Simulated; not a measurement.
# SbH (singlet): correlated methods under varied settings at distance Sb1–H2 = 1.713 Å, part 2 of 2

Gaussian basis; the settings change from run to run.

## (8) CCSD(T)/def2-SVP

The input, in.yaml:

```yaml
crystal:
  periodic: [false, false, false]
  atoms:
    - {symbol: Sb, position_ang: [0.000000, 0.000000, 0.000000]}
    - {symbol: H, position_ang: [0.000000, 0.000000, 1.713000]}
basis:
  gaussian: {orbitals: def2-SVP, fitting: {mean_field: def2-universal-jkfit}}
magnetization: {spin_polarized: false}
hamiltonian: {xc: {name: r2SCAN}}
correlation: {method: ccsd_t, electrons: outside_noble_gas, diis_vectors: 4}
```

Run with:

```
$ dft run in.yaml --threads 1 --pin off --events-out ev --progress --plain --max-ram 2393MiB
```

Standard output:

```text
Functional definition: r2SCAN
  name "r2SCAN"
  cite "Furness, Kaplan, Ning, Perdew & Sun, J. Phys. Chem. Lett. 11, 8208 (2020) doi:10.1021/acs.jpclett.0c02405"
  cite "Furness, Kaplan, Ning, Perdew & Sun, J. Phys. Chem. Lett. 11, 9248 (2020) doi:10.1021/acs.jpclett.0c03077"
  parent r2scan
  parameter k0 = 0.174
  parameter k1 = 0.065
  parameter a1 = 4.9479
  exchange = r2scan_x(k0 = k0, k1 = k1, a1 = a1)
  correlation = r2scan_c
236 factors; integrals over basis functions are off by at most 4.0e-1 eV
mean field evaluation 1: about -6553.5474 eV, gradient 6.2e0 eV
mean field evaluation 2: about -6553.5484 eV, gradient 6.2e0 eV
mean field evaluation 4: about -6553.7000 eV, gradient 2.6e0 eV
mean field evaluation 8: about -6553.7000 eV, gradient 2.6e0 eV
mean field evaluation 16: about -6553.7262 eV, gradient 1.8e-1 eV
mean field evaluation 32: about -6553.7274 eV, gradient 6.8e-6 eV
mean field -6553.72743794 eV, -240.8450410683 hartree, gradient 6.8e-6 eV, S^2 0.000000; 4 other end points of the search recorded, 0 dependent functions left out; unrestricted orbitals would lower it
unrestricted determinant -6525.63930356 eV, -239.8128211685 hartree, S^2 1.0217
9 core orbitals not correlated: weight in the atoms' cores, before any rotation towards them, 1.000 or more for the frozen orbitals, at most 0.000 for the correlated occupied ones
reference -6524.11637133 eV, -239.7568544415 hartree; 3, 3 occupied and 19, 19 virtual orbitals, 236 factors
second order -2.10103447 eV of doubles, -0.11992788 eV of singles
cycle   1  -2.59561339 eV  change   -3.8e-1 eV  update   6.0e-2
cycle   2  -2.76631218 eV  change   -1.7e-1 eV  update   3.4e-2
cycle   3  -2.79766803 eV  change   -3.1e-2 eV  update   2.4e-2
cycle   4  -2.84080827 eV  change   -4.3e-2 eV  update   2.0e-2
cycle   5  -2.88127178 eV  change   -4.0e-2 eV  update   1.2e-2
cycle   6  -2.89127192 eV  change   -1.0e-2 eV  update   3.1e-3
cycle   7  -2.89324044 eV  change   -2.0e-3 eV  update   8.9e-4
cycle   8  -2.89305163 eV  change    1.9e-4 eV  update   2.5e-4
cycle   9  -2.89286043 eV  change    1.9e-4 eV  update   9.5e-5
cycle  10  -2.89282232 eV  change    3.8e-5 eV  update   2.3e-5
cycle  11  -2.89281189 eV  change    1.0e-5 eV  update   1.1e-5
cycle  12  -2.89280601 eV  change    5.9e-6 eV  update   6.1e-6
cycle  13  -2.89279897 eV  change    7.0e-6 eV  update   4.0e-6
cycle  14  -2.89278862 eV  change    1.0e-5 eV  update   2.5e-6
cycle  15  -2.89278558 eV  change    3.0e-6 eV  update   8.2e-7
perturbative correction -0.13962908 eV, -0.0051312741 hartree
Total energy: -6527.14878599 eV, -239.8682936248 hartree
```

Run time: 1.8 s. Hardware: 1 thread of Arm Neoverse V1, shared host.

From the report: correlation -3.0324 eV; T1 0.017; largest double amplitude 0.43. The orbitals are Kohn-Sham ones, so correlation energy and T1 don't compare with those on Hartree-Fock orbitals.

## (9) CCSD on RHF/def2-SVPD

The input, in.yaml:

```yaml
crystal:
  periodic: [false, false, false]
  atoms:
    - {symbol: Sb, position_ang: [0.000000, 0.000000, 0.000000]}
    - {symbol: H, position_ang: [0.000000, 0.000000, 1.713000]}
basis:
  gaussian: {orbitals: def2-SVPD}
magnetization: {spin_polarized: false}
correlation: {method: ccsd, electrons: all}
accuracy: high
```

The command is unchanged.

Standard output:

```text
Functional definition: HF
  name "HF"
  cite "Fock, Z. Phys. 61, 126 (1930) doi:10.1007/BF01340294"
  parent pbe
  exchange = exact_x
  correlation = 0
881 factors; integrals over basis functions are off by at most 2.4e-9 eV
mean field evaluation 1: about -6524.2080 eV, gradient 5.3e0 eV
mean field evaluation 2: about -6524.2098 eV, gradient 5.3e0 eV
mean field evaluation 4: about -6524.3635 eV, gradient 4.1e-1 eV
mean field evaluation 8: about -6524.3640 eV, gradient 7.6e-4 eV
mean field evaluation 16: about -6524.3496 eV, gradient 1.4e0 eV
mean field evaluation 32: about -6524.3640 eV, gradient 2.4e-8 eV
mean field -6524.36404028 eV, -239.7659561074 hartree, gradient 2.4e-8 eV, S^2 0.000000; 2 other end points of the search recorded, 0 dependent functions left out; unrestricted orbitals would lower it
mean field evaluation 64: about -6524.3329 eV, gradient 2.9e0 eV
unrestricted determinant -6525.65708670 eV, -239.8134746872 hartree, S^2 1.0265
reference -6524.36404028 eV, -239.7659561074 hartree; 12, 12 occupied and 28, 28 virtual orbitals, 881 factors
second order -3.18604710 eV of doubles, -0.00000000 eV of singles
cycle   1  -3.56729847 eV  change   -3.8e-1 eV  update   6.6e-2
cycle   2  -3.76740465 eV  change   -2.0e-1 eV  update   3.5e-2
cycle   3  -3.79707058 eV  change   -3.0e-2 eV  update   2.3e-2
cycle   4  -3.82613259 eV  change   -2.9e-2 eV  update   1.8e-2
cycle   5  -3.85758366 eV  change   -3.1e-2 eV  update   1.2e-2
cycle   6  -3.86403781 eV  change   -6.5e-3 eV  update   3.1e-3
cycle   7  -3.86585684 eV  change   -1.8e-3 eV  update   7.9e-4
cycle   8  -3.86583285 eV  change    2.4e-5 eV  update   2.2e-4
cycle   9  -3.86573809 eV  change    9.5e-5 eV  update   6.6e-5
cycle  10  -3.86578981 eV  change   -5.2e-5 eV  update   1.9e-5
cycle  11  -3.86578446 eV  change    5.3e-6 eV  update   6.0e-6
cycle  12  -3.86578493 eV  change   -4.6e-7 eV  update   1.6e-6
cycle  13  -3.86578413 eV  change    8.0e-7 eV  update   4.3e-7
cycle  14  -3.86578407 eV  change    5.4e-8 eV  update   9.5e-8
cycle  15  -3.86578424 eV  change   -1.7e-7 eV  update   4.1e-8
cycle  16  -3.86578424 eV  change    6.6e-9 eV  update   2.4e-8
cycle  17  -3.86578372 eV  change    5.2e-7 eV  update   1.7e-7
cycle  18  -3.86578335 eV  change    3.7e-7 eV  update   9.5e-8
cycle  19  -3.86578325 eV  change    9.4e-8 eV  update   2.4e-8
cycle  20  -3.86578324 eV  change    1.9e-8 eV  update   6.0e-9
cycle  21  -3.86578323 eV  change   4.8e-10 eV  update   2.9e-9
Total energy: -6528.22982351 eV, -239.9080210209 hartree
```

Run time: 1.8 s. Hardware: 1 thread of Arm Neoverse V1, shared host.

From the report: correlation -3.8658 eV; T1 0.006; largest double amplitude 0.35.

## (10) BCCD on UHF/def2-TZVP

The input, in.yaml:

```yaml
crystal:
  periodic: [false, false, false]
  atoms:
    - {symbol: Sb, position_ang: [0.000000, 0.000000, 0.000000]}
    - {symbol: H, position_ang: [0.000000, 0.000000, 1.713000]}
basis:
  gaussian: {orbitals: def2-TZVP}
magnetization: {spin_polarized: true, initial_magnetization: 0}
hamiltonian: {pseudopotentials: {relativity: scalar}}
correlation: {method: bccd, electrons: outside_noble_gas}
output: {forces: true}
```

Launched as before.

Standard output:

```text
Functional definition: HF
  name "HF"
  cite "Fock, Z. Phys. 61, 126 (1930) doi:10.1007/BF01340294"
  parent pbe
  exchange = exact_x
  correlation = 0
517 factors; integrals over basis functions are off by at most 8.2e-4 eV
mean field evaluation 1: about -6524.3695 eV, gradient 4.8e0 eV
mean field evaluation 2: about -6524.3706 eV, gradient 4.8e0 eV
mean field evaluation 4: about -6524.5861 eV, gradient 4.6e-1 eV
mean field evaluation 8: about -6524.5869 eV, gradient 1.0e-3 eV
mean field evaluation 16: about -6525.8687 eV, gradient 7.4e-1 eV
mean field evaluation 32: about -6524.5869 eV, gradient 1.1e-3 eV
mean field evaluation 64: about -6525.8776 eV, gradient 5.4e-1 eV
mean field evaluation 96: about -6525.8826 eV, gradient 4.5e-2 eV
mean field evaluation 128: about -6524.5869 eV, gradient 1.2e-2 eV
mean field evaluation 160: about -6522.3497 eV, gradient 1.8e-2 eV
mean field evaluation 192: about -6524.5300 eV, gradient 2.7e0 eV
mean field -6525.88260707 eV, -239.8217624079 hartree, gradient 2.5e-6 eV, S^2 1.029838; 8 other end points of the search recorded, 0 dependent functions left out
9 core orbitals not correlated: weight in the atoms' cores, before any rotation towards them, 0.999 or more for the frozen orbitals, at most 0.000 for the correlated occupied ones
reference -6525.88260707 eV, -239.8217624079 hartree; 3, 3 occupied and 44, 44 virtual orbitals, 517 factors
second order -2.15408742 eV of doubles, -0.00000000 eV of singles
cycle   1  -2.57096563 eV  change   -4.2e-1 eV  update   5.9e-2
cycle   2  -2.74779477 eV  change   -1.8e-1 eV  update   2.9e-2
cycle   3  -2.76269227 eV  change   -1.5e-2 eV  update   1.6e-2
cycle   4  -2.78070940 eV  change   -1.8e-2 eV  update   1.3e-2
cycle   5  -2.81181524 eV  change   -3.1e-2 eV  update   9.7e-3
cycle   6  -2.81828631 eV  change   -6.5e-3 eV  update   2.7e-3
cycle   7  -2.82082783 eV  change   -2.5e-3 eV  update   7.7e-4
cycle   8  -2.82044354 eV  change    3.8e-4 eV  update   3.0e-4
cycle   9  -2.82042194 eV  change    2.2e-5 eV  update   1.1e-4
cycle  10  -2.82047321 eV  change   -5.1e-5 eV  update   3.5e-5
cycle  11  -2.82047342 eV  change   -2.1e-7 eV  update   1.1e-5
cycle  12  -2.82046775 eV  change    5.7e-6 eV  update   3.7e-6
cycle  13  -2.82046718 eV  change    5.7e-7 eV  update   1.1e-6
WARN: the results are in doubt because among natural orbitals full CI differs from the method by +0.451 eV
the calculation of the forces begins
Total energy: -6528.70307426 eV, -239.9254126651 hartree
Relativity: scalar
Atom 0 at     0.000000     0.000000     0.000000 Å, force    -0.000000     0.000000    -0.085827 eV/Å
Atom 1 at     0.000000     0.000000     1.713000 Å, force     0.000000    -0.000000     0.085827 eV/Å
Dipole moment:     0.000000    -0.000000    -0.020936 e Å
In doubt: among natural orbitals full CI differs from the method by +0.451 eV
```

Wall time 5.5 s (1 thread of Arm Neoverse V1, shared host).

From the report: ⟨S²⟩ of the determinant 1.030 (pure singlet: 0.00); correlation -2.8205 eV; largest double amplitude 0.24. The determinant is far from a pure spin state, so its energy mixes those of several spin states (harmless only where they are near-degenerate, as at dissociation). The program marks this result as in doubt; its last lines say why.

## (11) All runs side by side

Where basis and cores are those of an earlier FCI/def2-SVP run (-6527.3670 eV), and the state is the same kind, the miss against it is given. † marks a result that the program doubts.

| level | correlated | functions | energy (eV) | from FCI (meV) | time |
| --- | --- | --- | --- | --- | --- |
| MP2 on RHF/def2-SVP | outside noble gas | 31 | -6526.3715 | 995.6 | 0.15 s |
| CASSCF(2,8)/def2-SVP (excited root 1 of an average, relativity set) |  | 31 | -6525.0478 |  | 2.1 s |
| CASSCF(4,3)/def2-mTZVP |  | 39 | -6524.9370 |  | 2.5 s |
| BCCD(T) on RHF/def2-SVPD | valence | 40 | -6527.9944 |  | 0.84 s |
| NEVPT4(SD)(6,5)/def2-SVP (excited root 2 of an average) | outside noble gas | 31 | -6526.5442 |  | 0.99 s |
| CCSD on RHF/def2-mTZVP | all | 39 | -6529.4166 |  | 1.8 s |
| CCSD(T)/def2-SVP (on r2SCAN orbitals) | outside noble gas | 31 | -6527.1488 | 218.3 | 1.8 s |
| CCSD on RHF/def2-SVPD | all | 40 | -6528.2298 |  | 1.8 s |
| BCCD on UHF/def2-TZVP (relativity set) † | outside noble gas | 56 | -6528.7031 |  | 5.5 s |

## (12) Results

What follows sums up all 2 parts.

```
quantity                                            value
    runs                                                9
quickest                      MP2 on RHF/def2-SVP, 0.15 s
 slowest  BCCD on UHF/def2-TZVP (relativity set) †, 5.5 s
```

**Reading.** Total energies in different bases, with other cores or another treatment of relativity can't be set against each other. BCCD on UHF/def2-TZVP (relativity set) † took 37 times as long as MP2 on RHF/def2-SVP; the jobs differ in more than the method. Among the correlated runs with a miss given, it spans +218 to +996 meV. Cores frozen from Kohn-Sham orbitals shift the total energy.
